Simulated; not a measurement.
## Nudged elastic band run: Si₈O₁₅, charge -2

input.yaml

```yaml
crystal:
  lattice:
    - [-4.1501, -4.1501, 0.0]
    - [4.1501, -4.1501, 0.0]
    - [0.0, 0.0, 5.315]
  atoms:
    - { symbol: Si, position: [0.50374205, 0.49887413, -0.00650953] }
    - { symbol: Si, position: [-0.00510559, 0.49886601, 0.25637369] }
    - { symbol: O, position: [0.19916827, 0.49885012, 0.01013038] }
    - { symbol: O, position: [-0.02956902, 0.20029504, 0.26045846] }
    - { symbol: O, position: [0.8032711, 0.49889963, 0.00174162] }
    - { symbol: O, position: [-0.02954535, 0.79744856, 0.26044379] }
    - { symbol: Si, position: [0.4995978, 0.49888417, 0.49492759] }
    - { symbol: Si, position: [0.0052361, 0.49888557, 0.75913702] }
    - { symbol: O, position: [0.19481507, 0.49885997, 0.5015108] }
    - { symbol: O, position: [0.01423713, 0.20669022, 0.77518848] }
    - { symbol: O, position: [0.80650764, 0.49888333, 0.50885319] }
    - { symbol: O, position: [0.01430151, 0.79108026, 0.77520228] }
    - { symbol: Si, position: [-0.000374, -0.00113079, 0.01807218] }
    - { symbol: Si, position: [0.46601265, -0.00113058, 0.26243125] }
    - { symbol: O, position: [0.69482891, -0.00114149, -0.01390429] }
    - { symbol: O, position: [0.50037509, 0.68872948, 0.24594558] }
    - { symbol: O, position: [0.28565331, -0.00110697, 0.0246104] }
    - { symbol: O, position: [0.50038147, 0.30902092, 0.24594441] }
    - { symbol: Si, position: [-0.01634054, -0.00111734, 0.52504695] }
    - { symbol: Si, position: [0.61505876, -0.00110308, 0.66289279] }
    - { symbol: O, position: [0.50734689, 0.6964187, 0.73761309] }
    - { symbol: O, position: [0.26271005, -0.00109428, 0.49438556] }
    - { symbol: O, position: [0.50738018, 0.3013248, 0.73760789] }
total_charge: -2
basis:
  ecutwfc: 420.0
kpoints:
  mp_grid: { grid: [2, 2, 2] }
hamiltonian:
  xc: pbe
  dispersion: d3bj
  pseudopotentials: { kind: paw, paw: { folder: soft_1 } }
scf:
  occupations: { method: gaussian, width: 0.02 }
  lower_state_search: "off"
neb:
  images: 5
  f_tol: 0.03
  initial_path: linear
  max_iterations: 30
  final_atoms:
    - { symbol: Si, position: [0.4956047, 0.5, 0.0] }
    - { symbol: Si, position: [-0.0038907, 0.5, 0.24670144] }
    - { symbol: O, position: [0.19709419, 0.5, 0.0] }
    - { symbol: O, position: [-0.00455074, 0.20653636, 0.23384685] }
    - { symbol: O, position: [0.79627035, 0.5, 0.0] }
    - { symbol: O, position: [-0.00455074, 0.79346364, 0.23384685] }
    - { symbol: Si, position: [0.49776693, 0.5, 0.5] }
    - { symbol: Si, position: [-0.0038907, 0.5, 0.75329856] }
    - { symbol: O, position: [0.19078755, 0.5, 0.5] }
    - { symbol: O, position: [-0.00455074, 0.20653636, 0.76615315] }
    - { symbol: O, position: [0.80238966, 0.5, 0.5] }
    - { symbol: O, position: [-0.00455074, 0.79346364, 0.76615315] }
    - { symbol: Si, position: [-0.00477637, 0.0, 0.0] }
    - { symbol: Si, position: [0.49517485, 0.0, 0.27361899] }
    - { symbol: O, position: [0.68750413, 0.0, 0.0] }
    - { symbol: O, position: [0.49646865, 0.69122916, 0.25280422] }
    - { symbol: O, position: [0.3014483, 0.0, 0.0] }
    - { symbol: O, position: [0.49646865, 0.30877084, 0.25280422] }
    - { symbol: Si, position: [0.04069196, 0.0, 0.5] }
    - { symbol: Si, position: [0.49517485, 0.0, 0.72638101] }
    - { symbol: O, position: [0.49646865, 0.69122916, 0.74719578] }
    - { symbol: O, position: [0.73547862, 0.0, 0.5] }
    - { symbol: O, position: [0.49646865, 0.30877084, 0.74719578] }
  order_check: true
```

Launched with:

```bash
$ dft run input.yaml --threads 1 --pin off --max-ram 3072MiB --backend cpu --events-out ev --progress --plain --runs-dir out
```

Output, in part (warnings, iteration lines):

```
NEB end point (image 0): max|allowed force component| = 1.395e-2 eV/Å (the criterion of neb.relax_end_points is 1.000e-2)
NEB end point (image 6): max|allowed force component| = 3.908e-3 eV/Å (the criterion of neb.relax_end_points is 1.000e-2)
NEB iter   1: max|band force component| = 8.219e1 eV/Å  barrier→ = 23.6100 eV  barrier← = 22.4727 eV  Δτ_max = 0.1775 Å  (70 SCF iters)
NEB iter   2: max|band force component| = 1.990e1 eV/Å  barrier→ = 9.0225 eV  barrier← = 7.8852 eV  Δτ_max = 0.1853 Å  (46 SCF iters)
NEB iter   3: max|band force component| = 9.085e0 eV/Å  barrier→ = 6.6291 eV  barrier← = 5.4918 eV  Δτ_max = 0.1845 Å  (48 SCF iters)
NEB iter   4: max|band force component| = 2.021e0 eV/Å  barrier→ = 6.1638 eV  barrier← = 5.0265 eV  Δτ_max = 0.1878 Å  (43 SCF iters)
NEB iter   5: max|band force component| = 3.332e0 eV/Å  barrier→ = 6.4416 eV  barrier← = 5.3043 eV  Δτ_max = 0.0970 Å  (44 SCF iters)
NEB iter   6: max|band force component| = 2.710e0 eV/Å  barrier→ = 6.0180 eV  barrier← = 4.8807 eV  Δτ_max = 0.1065 Å  (40 SCF iters)
NEB iter   7: max|band force component| = 2.049e0 eV/Å  barrier→ = 5.3451 eV  barrier← = 4.2078 eV  Δτ_max = 0.1007 Å  (39 SCF iters)
NEB iter   8: max|band force component| = 1.615e0 eV/Å  barrier→ = 4.9073 eV  barrier← = 3.7700 eV  Δτ_max = 0.1014 Å  (40 SCF iters)
[... lines left out ...]
NEB iter  30: max|band force component| = 9.105e-1 eV/Å  barrier→ = 4.8690 eV  barrier← = 3.7317 eV  CI = image 3  Δτ_max = 0.1562 Å  (36 SCF iters)
Error: NEB band did not converge after 30 iterations: max|band force component| = 9.10e-1 eV/Å (threshold 3.0e-2); raise `neb.max_iterations` in a new run, which can start from the last band evaluated (`neb.initial_path`, with `crystal.atoms` and `neb.final_atoms` set to its first and last images), …
```

It did not converge within its limit. The band didn't meet its force threshold, so its energies are provisional: the largest band force was still 0.91 eV/Å, and over the last iterations the top moved between 4.18 and 4.87 eV. Inner images lie below an end point, which means an intermediate or an end that isn't the lowest structure nearby. Limits of this set-up: coarse k mesh, charged cell in a uniform background, uncorrected.

Final band (atoms are numbered from 1 in the order of the input):

| image | path coordinate (Å) | energy (eV) | O17–Si20 (Å) |
| --- | --- | --- | --- |
| 0 | 0.00 | 0.00 | 2.73 |
| 1 | 0.81 | 3.66 | 2.69 |
| 2 | 1.62 | 4.05 | 2.71 |
| 3 | 2.36 | 4.87 | 2.55 |
| 4 | 3.31 | 3.62 | 1.83 |
| 5 | 4.26 | 0.21 | 1.80 |
| 6 | 5.22 | 1.14 | 1.85 |

Run time: 15 min on 1 thread of Arm Neoverse V2, with other jobs on the host, peak memory 0.68 GiB.
